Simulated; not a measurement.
# Ti6O: relaxation and properties, part 2 of 3

This session takes Ti6O and sets out to relax cell and atoms, compute bands, density of states and charges and compare with the cell as listed.

DFT PBE, scalar-relativistic, plane waves, PAW. Earlier steps stand in the parts before.

**3. Relaxing cell and atoms**

input.yaml

```yaml
crystal:
  lattice:
    - [5.13, 0.0, 0.0]
    - [-2.565, 4.4427103214, 0.0]
    - [0.0, 0.0, 4.74]
  atoms:
    - { symbol: Ti, position: [0.333, 0.0, 0.25] }
    - { symbol: Ti, position: [0.0, 0.333, 0.25] }
    - { symbol: Ti, position: [0.667, 0.667, 0.25] }
    - { symbol: Ti, position: [0.0, 0.667, 0.75] }
    - { symbol: Ti, position: [0.667, 0.0, 0.75] }
    - { symbol: Ti, position: [0.333, 0.333, 0.75] }
    - { symbol: O, position: [0.0, 0.0, 0.0] }
basis:
  ecutwfc: 420
kpoints:
  mp_grid: { grid: [9, 9, 8] }
hamiltonian:
  xc: pbe
scf:
  occupations: { method: gaussian, width: 0.1 }
output:
  forces: true
  stress: true
  eigenvalues: true
relax:
  adjacent_minimum: "off"
  f_tol: 0.005
  max_steps: 80
  cell: { stress_tol: 0.05 }
```

Run with:

```bash
$ dft run input.yaml --threads 2 --pin off --max-ram 5120MiB --backend cpu --events-out ev --progress --plain --runs-dir out
```

Log:

```text
Warning: RAYON_NUM_THREADS=2 ignored (pool sized by the plan → 2); use --threads N
Engine: dft, aarch64-unknown-linux-gnu
Pseudopotentials: kind: paw
Pseudopotential: Ti, paw, valence charge 12, recommended cutoff 420 eV (normal), Ti.paw
Pseudopotential: O, paw, valence charge 6, recommended cutoff 420 eV (normal), O.paw
Functional definition: PBE
  parameter kappa = 0.804
  parameter beta = 0.06672455060314922
  exchange = pbe_x(kappa = kappa, mu = beta*pi^2/3)
  correlation = pbe_c(beta = beta)
Crystal: 7 atoms, lattice volume = 108.030 Å³
Basis set: ecut = 420 eV, 2097 PW (Γ), exchange–correlation on 72×72×64 points (8 copies of the dense FFT grid, shifted against one another)
Bands: 47, of which v1, the nominal top of the filled ones, is band 39 counted from 1 (38 counted from 0)
Symmetry: 12 space group operations
Space group: P-31m (ITA 162), of the structure as read, at distance tolerance 4.8e-5 Å
k-points: 81 of 648
Non-local potential: Ti, projectors of the file, l = 0: 3, l = 1: 2, l = 2: 3, l = 3: 1
Non-local potential: O, projectors of the file, l = 0: 2, l = 1: 2, l = 2: 1
PAW form: soft (Blöchl's): semilocal exchange-correlation on the pseudo side does not see the compensation charge
PAW one-centre angular grid: Ti, 590 points (default); XC on 64 Gauss nodes
PAW one-centre angular grid: O, 110 points (default); XC on 64 Gauss nodes
Initial density: superposition of atomic densities (neutral atoms: chi_scale 0, normalization atom), corrected by the library's trained network
Initial wavefunctions: pseudopotential atomic-orbital guess
Functional: x = pbe(κ = 0.804, μ = 0.2195149727645171), c = pbe(β = 0.06672455060314922)
SCF iter   1: F=—  HF=-15568.567214 eV  |F-HF|=—  |Δ(HF+E_count)|=         —  Δρ=5.68e-3  dr2=2.95e-2  ethr=1.77e-3  ⟨swp⟩=6.3  Hψ=14901  notcnv=0
preconditioner: auto → Kerker (q_TF=auto, 2.584 Å⁻¹)  [metal: Δε(μ)=0.008 eV  Ē_g=3.565 eV  σ=0.100 eV  W_gap=0.04  n_scr=26 (ndim 8)  ℏωp=18.9 eV  f_vac=0.000  D(μ)=4.57/eV (n_scr^D=28)]
SCF iter   2: F=—  HF=-15568.564335 eV  |F-HF|=—  |Δ(HF+E_count)|=   2.88e-3  Δρ=2.79e-3  dr2=8.70e-3  ethr=3.78e-5  ⟨swp⟩=2.0  Hψ=5427  notcnv=0
SCF iter   3: F=—  HF=-15568.563661 eV  |F-HF|=—  |Δ(HF+E_count)|=   6.74e-4  Δρ=8.85e-4  dr2=1.42e-3  ethr=1.12e-5  ⟨swp⟩=2.0  Hψ=4456  notcnv=0
SCF iter   4: F=—  HF=-15568.563449 eV  |F-HF|=—  |Δ(HF+E_count)|=   2.11e-4  Δρ=2.41e-4  dr2=1.09e-4  ethr=1.82e-6  ⟨swp⟩=2.0  Hψ=4916  notcnv=0
SCF iter   5: F=—  HF=-15568.563426 eV  |F-HF|=—  |Δ(HF+E_count)|=   2.35e-5  Δρ=6.42e-5  dr2=5.81e-6  ethr=1.39e-7  ⟨swp⟩=2.0  Hψ=4728  notcnv=0
SCF iter   6: F=—  HF=-15568.563610 eV  |F-HF|=—  |Δ(HF+E_count)|=   1.84e-4  Δρ=2.42e-5  dr2=6.20e-7  ethr=7.45e-9  ⟨swp⟩=2.0  Hψ=5017  notcnv=0
SCF iter   7: F=-15568.563610 eV  HF=-15568.563610 eV  |F-HF|=4.92e-8  |Δ(HF+E_count)|=   1.13e-7  Δρ=7.70e-6  dr2=7.73e-8  ethr=1.28e-10  ⟨swp⟩=9.7  Hψ=14865  notcnv=0
SCF 1 converged in 7 iterations: F = -15568.563610 eV  dr2 = 7.73e-8
relax step   1: F+E_penalty+E_count = -15568.56360967 eV  Δ(F+E_penalty+E_count) = +0.000e0 eV  max|allowed force component| = 4.828e-1 eV/Å  Δτ_max = 0.0000 Å  P = -0.224 GPa  Ω = 108.030 Å³  (7 SCF iters, dr2 threshold 1.00e-7 eV, accepted)
Crystal: 7 atoms, lattice volume = 105.890 Å³
Basis set: ecut = 420 eV, 2085 PW (Γ), exchange–correlation on 72×72×64 points (8 copies of the dense FFT grid, shifted against one another)
Initial density: handed on by an earlier stage of this run
Initial wavefunctions: those handed on with the density
iter 1 solved again at ethr=9.44e-4 eV; its pass at ethr=3.10e-3 eV (dr2=7.36e-1 eV) is discarded
SCF iter   1: F=—  HF=-15568.768945 eV  |F-HF|=—  |Δ(HF+E_count)|=         —  Δρ=1.44e-2  dr2=7.41e-1  ethr=9.44e-4  ⟨swp⟩=1.0  Hψ=20323  notcnv=0
preconditioner: auto → Kerker (q_TF=auto, 2.593 Å⁻¹)  [metal: Δε(μ)=0.007 eV  Ē_g=3.560 eV  σ=0.100 eV  W_gap=0.04  n_scr=26 (ndim 8)  ℏωp=19.1 eV  f_vac=0.000  D(μ)=4.47/eV (n_scr^D=28)]
SCF iter   2: F=—  HF=-15568.663072 eV  |F-HF|=—  |Δ(HF+E_count)|=   1.06e-1  Δρ=8.96e-3  dr2=3.28e-1  ethr=9.44e-4  ⟨swp⟩=1.0  Hψ=3809  notcnv=0
SCF iter   3: F=—  HF=-15568.581646 eV  |F-HF|=—  |Δ(HF+E_count)|=   8.14e-2  Δρ=2.74e-3  dr2=7.69e-3  ethr=4.21e-4  ⟨swp⟩=2.0  Hψ=5412  notcnv=0  defer=6
SCF iter   4: F=—  HF=-15568.580164 eV  |F-HF|=—  |Δ(HF+E_count)|=   1.48e-3  Δρ=8.52e-4  dr2=5.29e-4  ethr=9.86e-6  ⟨swp⟩=2.0  Hψ=5411  notcnv=0  defer=6
SCF iter   5: F=—  HF=-15568.580079 eV  |F-HF|=—  |Δ(HF+E_count)|=   8.55e-5  Δρ=2.05e-4  dr2=6.50e-5  ethr=6.78e-7  ⟨swp⟩=2.0  Hψ=4110  notcnv=0  defer=6
SCF iter   6: F=—  HF=-15568.580064 eV  |F-HF|=—  |Δ(HF+E_count)|=   1.48e-5  Δρ=4.64e-5  dr2=2.41e-6  ethr=8.33e-8  ⟨swp⟩=2.0  Hψ=4832  notcnv=0  defer=6
SCF iter   7: F=-15568.580064 eV  HF=-15568.580064 eV  |F-HF|=9.09e-8  |Δ(HF+E_count)|=   4.31e-7  Δρ=1.24e-5  dr2=1.75e-7  ethr=8.97e-10  ⟨swp⟩=8.8  Hψ=15831  notcnv=0
SCF 2 converged in 7 iterations: F = -15568.580064 eV  dr2 = 1.75e-7
relax step   2: F+E_penalty+E_count = -15568.58006355 eV  Δ(F+E_penalty+E_count) = -1.645e-2 eV  max|allowed force component| = 2.875e-1 eV/Å  Δτ_max = 0.0726 Å  P = +2.806 GPa  Ω = 105.890 Å³  energy of the carried Pulay correction = +1.675e-3 eV  (7 SCF iters, dr2 threshold 7.00e-7 eV, accepted)
Crystal: 7 atoms, lattice volume = 107.682 Å³
iter 1 solved again at ethr=1.57e-4 eV; its pass at ethr=3.10e-3 eV (dr2=1.23e-1 eV) is discarded
SCF iter   1: F=—  HF=-15568.668488 eV  |F-HF|=—  |Δ(HF+E_count)|=         —  Δρ=5.83e-3  dr2=1.21e-1  ethr=1.57e-4  ⟨swp⟩=1.0  Hψ=20153  notcnv=0
preconditioner: auto → Kerker (q_TF=auto, 2.586 Å⁻¹)  [metal: Δε(μ)=0.021 eV  Ē_g=3.549 eV  σ=0.100 eV  W_gap=0.12  n_scr=26 (ndim 8)  ℏωp=18.9 eV  f_vac=0.000  D(μ)=4.91/eV (n_scr^D=46)]
SCF iter   2: F=—  HF=-15568.651418 eV  |F-HF|=—  |Δ(HF+E_count)|=   1.71e-2  Δρ=3.60e-3  dr2=5.30e-2  ethr=1.56e-4  ⟨swp⟩=1.0  Hψ=3807  notcnv=0
SCF iter   3: F=—  HF=-15568.638542 eV  |F-HF|=—  |Δ(HF+E_count)|=   1.29e-2  Δρ=9.15e-4  dr2=9.37e-4  ethr=6.80e-5  ⟨swp⟩=2.0  Hψ=4712  notcnv=0
SCF iter   4: F=—  HF=-15568.638360 eV  |F-HF|=—  |Δ(HF+E_count)|=   1.83e-4  Δρ=3.31e-4  dr2=8.01e-5  ethr=1.20e-6  ⟨swp⟩=2.0  Hψ=5003  notcnv=0
SCF iter   5: F=—  HF=-15568.638321 eV  |F-HF|=—  |Δ(HF+E_count)|=   3.82e-5  Δρ=9.06e-5  dr2=9.86e-6  ethr=1.03e-7  ⟨swp⟩=2.0  Hψ=4199  notcnv=0
SCF iter   6: F=-15568.638319 eV  HF=-15568.638319 eV  |F-HF|=1.24e-7  |Δ(HF+E_count)|=   1.90e-6  Δρ=1.89e-5  dr2=3.79e-7  ethr=8.97e-10  ⟨swp⟩=5.0  Hψ=17359  notcnv=0
SCF 3 converged in 6 iterations: F = -15568.638319 eV  dr2 = 3.79e-7
relax step   3: F+E_penalty+E_count = -15568.63831937 eV  Δ(F+E_penalty+E_count) = -5.826e-2 eV  max|allowed force component| = 5.766e-2 eV/Å  Δτ_max = 0.0282 Å  P = -0.103 GPa  Ω = 107.682 Å³  energy of the carried Pulay correction = +2.703e-4 eV  (6 SCF iters, dr2 threshold 7.00e-7 eV, accepted)
Crystal: 7 atoms, lattice volume = 107.522 Å³
iter 1 solved again at ethr=2.72e-6 eV; its pass at ethr=3.10e-3 eV (dr2=2.12e-3 eV) is discarded
SCF iter   1: F=—  HF=-15568.640136 eV  |F-HF|=—  |Δ(HF+E_count)|=         —  Δρ=8.11e-4  dr2=2.09e-3  ethr=2.72e-6  ⟨swp⟩=3.0  Hψ=18222  notcnv=0
preconditioner: auto → Kerker (q_TF=auto, 2.586 Å⁻¹)  [metal: Δε(μ)=0.031 eV  Ē_g=3.531 eV  σ=0.100 eV  W_gap=0.17  n_scr=26 (ndim 8)  ℏωp=18.9 eV  f_vac=0.000  D(μ)=4.71/eV (n_scr^D=40)]
SCF iter   2: F=—  HF=-15568.639847 eV  |F-HF|=—  |Δ(HF+E_count)|=   2.89e-4  Δρ=4.54e-4  dr2=8.16e-4  ethr=2.68e-6  ⟨swp⟩=2.0  Hψ=3990  notcnv=0
SCF iter   3: F=—  HF=-15568.639656 eV  |F-HF|=—  |Δ(HF+E_count)|=   1.91e-4  Δρ=2.21e-4  dr2=8.37e-5  ethr=1.05e-6  ⟨swp⟩=2.0  Hψ=4764  notcnv=0
SCF iter   4: F=—  HF=-15568.639575 eV  |F-HF|=—  |Δ(HF+E_count)|=   8.11e-5  Δρ=4.92e-5  dr2=2.43e-6  ethr=1.07e-7  ⟨swp⟩=2.0  Hψ=5001  notcnv=0
iter 5 did not close the SCF: its close was put off for the readings that it lacked (scf_convergence_deferred on its scf_iter line)
SCF iter   5: F=-15568.639575 eV  HF=-15568.639575 eV  |F-HF|=1.09e-7  |Δ(HF+E_count)|=   2.94e-7  Δρ=1.25e-5  dr2=1.94e-7  ethr=3.12e-9  ⟨swp⟩=2.0  Hψ=4971  notcnv=0
SCF iter   6: F=-15568.639575 eV  HF=-15568.639575 eV  |F-HF|=8.28e-9  |Δ(HF+E_count)|=   4.23e-8  Δρ=3.33e-6  dr2=1.34e-8  ethr=2.49e-10  ⟨swp⟩=2.2  Hψ=13496  notcnv=0
SCF 4 converged in 6 iterations: F = -15568.639575 eV  dr2 = 1.34e-8
relax step   4: F+E_penalty+E_count = -15568.63957500 eV  Δ(F+E_penalty+E_count) = -1.256e-3 eV  max|allowed force component| = 1.115e-2 eV/Å  Δτ_max = 0.0035 Å  P = +0.065 GPa  Ω = 107.522 Å³  energy of the carried Pulay correction = +3.946e-4 eV  (6 SCF iters, dr2 threshold 6.10e-7 eV, accepted)
Crystal: 7 atoms, lattice volume = 107.604 Å³
iter 1 solved again at ethr=2.19e-7 eV; its pass at ethr=3.10e-3 eV (dr2=1.71e-4 eV) is discarded
SCF iter   1: F=—  HF=-15568.639657 eV  |F-HF|=—  |Δ(HF+E_count)|=         —  Δρ=2.16e-4  dr2=1.66e-4  ethr=2.19e-7  ⟨swp⟩=1.7  Hψ=15075  notcnv=0
preconditioner: auto → Kerker (q_TF=auto, 2.586 Å⁻¹)  [metal: Δε(μ)=0.031 eV  Ē_g=3.533 eV  σ=0.100 eV  W_gap=0.18  n_scr=26 (ndim 8)  ℏωp=18.9 eV  f_vac=0.000  D(μ)=4.71/eV (n_scr^D=40)]
SCF iter   2: F=—  HF=-15568.639643 eV  |F-HF|=—  |Δ(HF+E_count)|=   1.45e-5  Δρ=1.37e-4  dr2=7.67e-5  ethr=2.13e-7  ⟨swp⟩=1.0  Hψ=3807  notcnv=0
SCF iter   3: F=—  HF=-15568.639555 eV  |F-HF|=—  |Δ(HF+E_count)|=   8.79e-5  Δρ=2.28e-5  dr2=3.82e-7  ethr=9.83e-8  ⟨swp⟩=2.0  Hψ=4713  notcnv=0
SCF iter   4: F=—  HF=-15568.639550 eV  |F-HF|=—  |Δ(HF+E_count)|=   4.56e-6  Δρ=9.93e-6  dr2=9.81e-8  ethr=4.90e-10  ⟨swp⟩=2.0  Hψ=5229  notcnv=0
SCF iter   5: F=—  HF=-15568.639550 eV  |F-HF|=—  |Δ(HF+E_count)|=   1.09e-8  Δρ=5.05e-6  dr2=2.49e-8  ethr=1.26e-10  ⟨swp⟩=2.0  Hψ=4410  notcnv=0
SCF iter   6: F=-15568.639550 eV  HF=-15568.639550 eV  |F-HF|=1.03e-9  |Δ(HF+E_count)|=   6.33e-9  Δρ=1.06e-6  dr2=2.00e-9  ethr=1.86e-11  ⟨swp⟩=4.1  Hψ=11494  notcnv=0
SCF 5 converged in 6 iterations: F = -15568.639550 eV  dr2 = 2.00e-9
relax step   5: F+E_penalty+E_count = -15568.63955037 eV  Δ(F+E_penalty+E_count) = +2.463e-5 eV  max|allowed force component| = 4.390e-3 eV/Å  Δτ_max = 0.0013 Å  P = -0.027 GPa  Ω = 107.604 Å³  energy of the carried Pulay correction = +3.305e-4 eV  (6 SCF iters, dr2 threshold 1.45e-8 eV, accepted)
Initial wavefunctions: pseudopotential atomic-orbital guess (no wavefunctions were taken with the density)
iter 1 solved again at ethr=1.06e-6 eV; its pass at ethr=3.10e-3 eV (dr2=8.28e-4 eV) is discarded
SCF iter   1: F=—  HF=-15568.639307 eV  |F-HF|=—  |Δ(HF+E_count)|=         —  Δρ=1.82e-5  dr2=4.88e-8  ethr=1.06e-6  ⟨swp⟩=3.2  Hψ=23151  notcnv=0
eigensolver tolerance schedule: the retry pair's looser diagonalisation over-reported the residual by 16961.83 of it (diagonalisation noise at an unbounded share of the residual, at the tolerance the schedule requests for it); recorded, not acted on — ethr = c·dr2/N_el stays at c = 1.0e-1
preconditioner: auto → Kerker (q_TF=auto, 2.586 Å⁻¹)  [metal: Δε(μ)=0.031 eV  Ē_g=3.533 eV  σ=0.100 eV  W_gap=0.17  n_scr=26 (ndim 8)  ℏωp=18.9 eV  f_vac=0.000  D(μ)=4.71/eV (n_scr^D=40)]
SCF iter   2: F=—  HF=-15568.639243 eV  |F-HF|=—  |Δ(HF+E_count)|=   6.42e-5  Δρ=9.19e-6  dr2=1.38e-8  ethr=6.26e-11  ⟨swp⟩=3.0  Hψ=7379  notcnv=0
SCF iter   3: F=—  HF=-15568.639243 eV  |F-HF|=—  |Δ(HF+E_count)|=   2.72e-8  Δρ=2.34e-6  dr2=9.95e-10  ethr=1.77e-11  ⟨swp⟩=2.0  Hψ=4204  notcnv=0
SCF iter   4: F=—  HF=-15568.639243 eV  |F-HF|=—  |Δ(HF+E_count)|=   1.73e-9  Δρ=2.67e-7  dr2=8.02e-11  ethr=1.28e-12  ⟨swp⟩=2.0  Hψ=4846  notcnv=0
iter 5 did not close the SCF: its close was put off for the readings that it lacked (scf_convergence_deferred on its scf_iter line)
SCF iter   5: F=-15568.639243 eV  HF=-15568.639243 eV  |F-HF|=3.64e-12  |Δ(HF+E_count)|=  7.28e-12  Δρ=7.09e-8  dr2=6.50e-12  ethr=1.00e-12  ⟨swp⟩=1.0  Hψ=3807  notcnv=0
iter 6 did not close the SCF: its close was put off for the readings that it lacked (scf_convergence_deferred on its scf_iter line)
SCF iter   6: F=-15568.639243 eV  HF=-15568.639243 eV  |F-HF|=1.82e-12  |Δ(HF+E_count)|=  1.82e-12  Δρ=3.08e-8  dr2=7.60e-13  ethr=1.00e-12  ⟨swp⟩=1.0  Hψ=3807  notcnv=0
iter 7 did not close the SCF: its close was put off for the readings that it lacked (scf_convergence_deferred on its scf_iter line)
SCF iter   7: F=-15568.639243 eV  HF=-15568.639243 eV  |F-HF|=5.46e-12  |Δ(HF+E_count)|=    0.00e0  Δρ=9.83e-9  dr2=5.97e-14  ethr=1.00e-12  ⟨swp⟩=1.0  Hψ=3807  notcnv=0
iter 8 did not close the SCF: its close was put off for the readings that it lacked (scf_convergence_deferred on its scf_iter line)
SCF iter   8: F=-15568.639243 eV  HF=-15568.639243 eV  |F-HF|=3.64e-12  |Δ(HF+E_count)|=  1.82e-12  Δρ=1.70e-9  dr2=2.13e-15  ethr=1.00e-12  ⟨swp⟩=1.0  Hψ=3807  notcnv=0
SCF iter   9: F=-15568.639243 eV  HF=-15568.639243 eV  |F-HF|=0.00e0  |Δ(HF+E_count)|=  3.64e-12  Δρ=3.28e-10  dr2=1.33e-16  ethr=1.00e-12  ⟨swp⟩=1.1  Hψ=8032  notcnv=0
SCF 6 converged in 9 iterations: F = -15568.639243 eV  dr2 = 1.33e-16
relax step   6: F+E_penalty+E_count = -15568.63924279 eV  Δ(F+E_penalty+E_count) = +3.076e-4 eV  max|allowed force component| = 4.394e-3 eV/Å  Δτ_max = 0.0000 Å  P = -0.029 GPa  Ω = 107.604 Å³  stress off target by 3.99e-2 GPa  SCF on the basis re-selected at this cell (its energy is not comparable with the rows above)  (9 SCF iters)
basis re-selected at this cell: Δ(F+E_penalty+E_count) = +3.076e-4 eV, ΔP = -0.003 GPa vs the last step (what re-selecting the basis moved, of the pressure what is left beyond the Pulay correction that the steps carried, after the strain that the cell walked since its last selection, with what the two solves' SCF thresholds leave and, on support functions, any second-order correction that the steps lacked; it is no measure of the basis error at this ecutwfc). This SCF's stress stands 3.99e-2 GPa from its target on what of the cell is left free (relax.cell.stress_tol is 5.00e-2 GPa) and its largest allowed force component is 4.39e-3 eV/Å (relax.f_tol is 5.00e-3 eV/Å): within both
SCF converged after 9 iterations
Free energy (F): -15568.639243 eV
Harris-Foulkes:  -15568.639243 eV  (|F-HF|=0.00e0)
Internal energy: -15568.615671 eV  (E = F + TS)
E sigma→0 (E₀):  -15568.627457 eV
Entropy (-TS):   -0.023572 eV (-3.367 meV/atom)
Fermi energy:    13.622963 eV
--- Per-component energies (eV) ---
  E_band       = -922.515044
  E_kinetic    = 1810.933000
  E_local      = -5192.428571  (includes V_loc(G=0)·N_el)
  E_nonlocal   = 94.079369
  E_hartree    = 2125.886057
  E_xc         = -659.955723
  E_vxc        = -827.787018  (∫ρ·V_xc dr)
  E_paw        = -6442.596148  (= ΣΔE_a)
  E_vpaw       = -1059.087004  (= ΣTr[D̂ρ^β])
  E_aug_tail   = 0.003069  (compensation charges beyond the density's cutoff)
  E_ewald      = -7304.536722
  E_smearing   = -0.023572  (= −TS)
  E_closure    = 0.000000  (closes the sum)
  Σ components = -15568.639243   (vs F -15568.639243, Δ=0.00e0)
--- Forces (eV/Å), atoms counted from 1 ---
  atom   1  Ti     0.00439373    -0.00000000    -0.00116026
  atom   2  Ti    -0.00219686     0.00380508    -0.00116026
  atom   3  Ti    -0.00219686    -0.00380508    -0.00116026
  atom   4  Ti     0.00219686    -0.00380508     0.00116026
  atom   5  Ti    -0.00439373     0.00000000     0.00116026
  atom   6  Ti     0.00219686     0.00380508     0.00116026
  atom   7  O     -0.00000000     0.00000000     0.00000000
  max |Σ_I F_I| component: 6.51e-18 eV/Å
--- Stress (GPa, compression-positive) ---
       -0.039947       0.000000       0.000000
       -0.000000      -0.039947       0.000000
        0.000000      -0.000000      -0.008193
  P = ⅓ Tr σ = -0.0294 GPa (-0.294 kbar)
--- Band table (eV; the first three rows and the last of 81) ---
  k-point 0: bands = ["-43.2316", "-43.1087", "-43.0946", "-43.0946", "-43.0899", "-43.0899", "-19.8970", "-19.6350", "-19.5429", "-19.5192", "-19.5192", "-19.4843", "-19.4843", "-19.4336", "-19.4336", "-19.4260", "-19.3559", "-19.3559", "-19.3409", "-19.2046", "-19.2046", "-19.1556", "-19.1169", "-19.1169", "-6.9784", "6.6301", "6.7614", "6.7614", "8.2577", "11.7951", "12.0717", "12.1109", "12.2324", "12.2324", "12.4780", "12.6427", "12.6427", "13.5559", "13.7897", "13.7897", "14.2639", "14.2639", "14.4537", "14.7407", "14.7407", "15.0753", "15.2348"]
  k-point 1: bands = ["-43.2273", "-43.1131", "-43.0944", "-43.0944", "-43.0901", "-43.0901", "-19.8742", "-19.6243", "-19.5669", "-19.5669", "-19.5360", "-19.5064", "-19.5064", "-19.4379", "-19.3959", "-19.3959", "-19.3481", "-19.3232", "-19.3232", "-19.2015", "-19.2015", "-19.1801", "-19.1197", "-19.1197", "-6.9742", "6.5800", "6.7505", "6.7505", "8.4201", "11.6885", "12.1525", "12.1644", "12.2752", "12.2752", "12.4985", "12.6931", "12.6931", "13.4723", "13.7335", "13.7335", "14.1960", "14.1960", "14.4028", "14.6803", "14.6803", "15.0579", "15.2937"]
  k-point 2: bands = ["-43.2153", "-43.1254", "-43.0939", "-43.0939", "-43.0906", "-43.0906", "-19.8100", "-19.6258", "-19.6258", "-19.5932", "-19.5544", "-19.5544", "-19.5165", "-19.4726", "-19.3682", "-19.3377", "-19.3377", "-19.2729", "-19.2729", "-19.2473", "-19.1927", "-19.1927", "-19.1272", "-19.1272", "-6.9643", "6.4795", "6.7246", "6.7246", "8.8519", "11.3993", "12.2575", "12.3225", "12.3890", "12.3890", "12.5526", "12.8314", "12.8314", "13.3107", "13.5890", "13.5890", "14.0607", "14.0607", "14.2752", "14.5054", "14.5054", "15.0276", "15.4596"]
  k-point 80: bands = ["-43.1570", "-43.1483", "-43.1483", "-43.0877", "-43.0845", "-43.0845", "-19.8017", "-19.6306", "-19.6306", "-19.5499", "-19.5425", "-19.5425", "-19.4741", "-19.4472", "-19.4472", "-19.3106", "-19.3106", "-19.2924", "-19.2504", "-19.2504", "-19.2492", "-19.1704", "-19.1704", "-19.1608", "-6.9534", "6.5914", "6.5914", "6.7451", "10.6187", "10.6187", "11.1656", "11.9811", "11.9811", "12.1361", "12.3356", "12.3356", "12.6495", "13.3607", "13.3607", "14.2139", "14.3156", "14.3156", "14.4332", "14.4332", "14.4427", "15.4219", "15.4219"]
--- Relaxed structure (5 steps of the walk, 5 accepted, 1 SCFs on fresh bases) ---
  F+E_penalty+E_count = -15568.63924279 eV   max|allowed force component| = 4.394e-3 eV/Å   (the final SCF, on the basis selected at the relaxed cell)
  cell:  # Å, volume = 107.6041 Å³
    - [5.1150044656116815, -5.255357772292563e-33, 4.702162217314398e-33]
    - [-2.5575022328058408, 4.429723807690563, -1.0036646602679824e-33]
    - [2.811268639045565e-33, 2.9071073426493916e-33, 4.749045584729858]
  atoms:
    - { symbol: Ti, position: [0.3311462666558018, -3.486295829247114e-21, 0.260251038374855] }
    - { symbol: Ti, position: [-2.7755575615628914e-17, 0.33114626665580177, 0.260251038374855] }
    - { symbol: Ti, position: [0.6688537333441984, 0.6688537333441983, 0.260251038374855] }
    - { symbol: Ti, position: [-5.551115123125783e-17, 0.6688537333441983, 0.7397489616251448] }
    - { symbol: Ti, position: [0.6688537333441984, -3.486295829248674e-21, 0.7397489616251448] }
    - { symbol: Ti, position: [0.3311462666558018, 0.33114626665580177, 0.7397489616251448] }
    - { symbol: O, position: [-2.1368082810661568e-20, -3.4862958292482315e-21, -9.93361845797448e-19] }
```

Run time: 76 s. Hardware: 2 threads of an Arm CPU, shared host; peak memory 0.6 GiB.

The steps of the relaxation:

```csv
step,energy from step 1 (eV/cell),largest force component (eV/Å),pressure (GPa),volume (Å³)
1,0.0000,0.4828,-0.22,108.03
2,-0.0165,0.2875,2.81,105.89
3,-0.0747,0.0577,-0.10,107.68
4,-0.0760,0.0111,0.07,107.52
5,-0.0759,0.0044,-0.03,107.60
6,-0.0756,0.0044,-0.03,107.60
```

Step 1 is the start. Step 6 repeats the geometry before it on a plane-wave basis chosen anew for that cell, so its energy need not be comparable with the rows above.

|  | before | after | change |
| --- | --- | --- | --- |
| a (Å) | 5.130 | 5.115 | -0.3 % |
| b (Å) | 5.130 | 5.115 | -0.3 % |
| c (Å) | 4.740 | 4.749 | +0.2 % |
| volume (Å³/atom) | 15.43 | 15.37 | -0.4 % |
| shortest distance (Å) | 2.079 | 2.097 | +0.9 % |
| space group (0.01 Å) | P-31m | P-31m | same |

Forces and stress were held to the start's 12 operations: a distortion of lower symmetry was not tested.

(Part 2 of 3 ends here.)
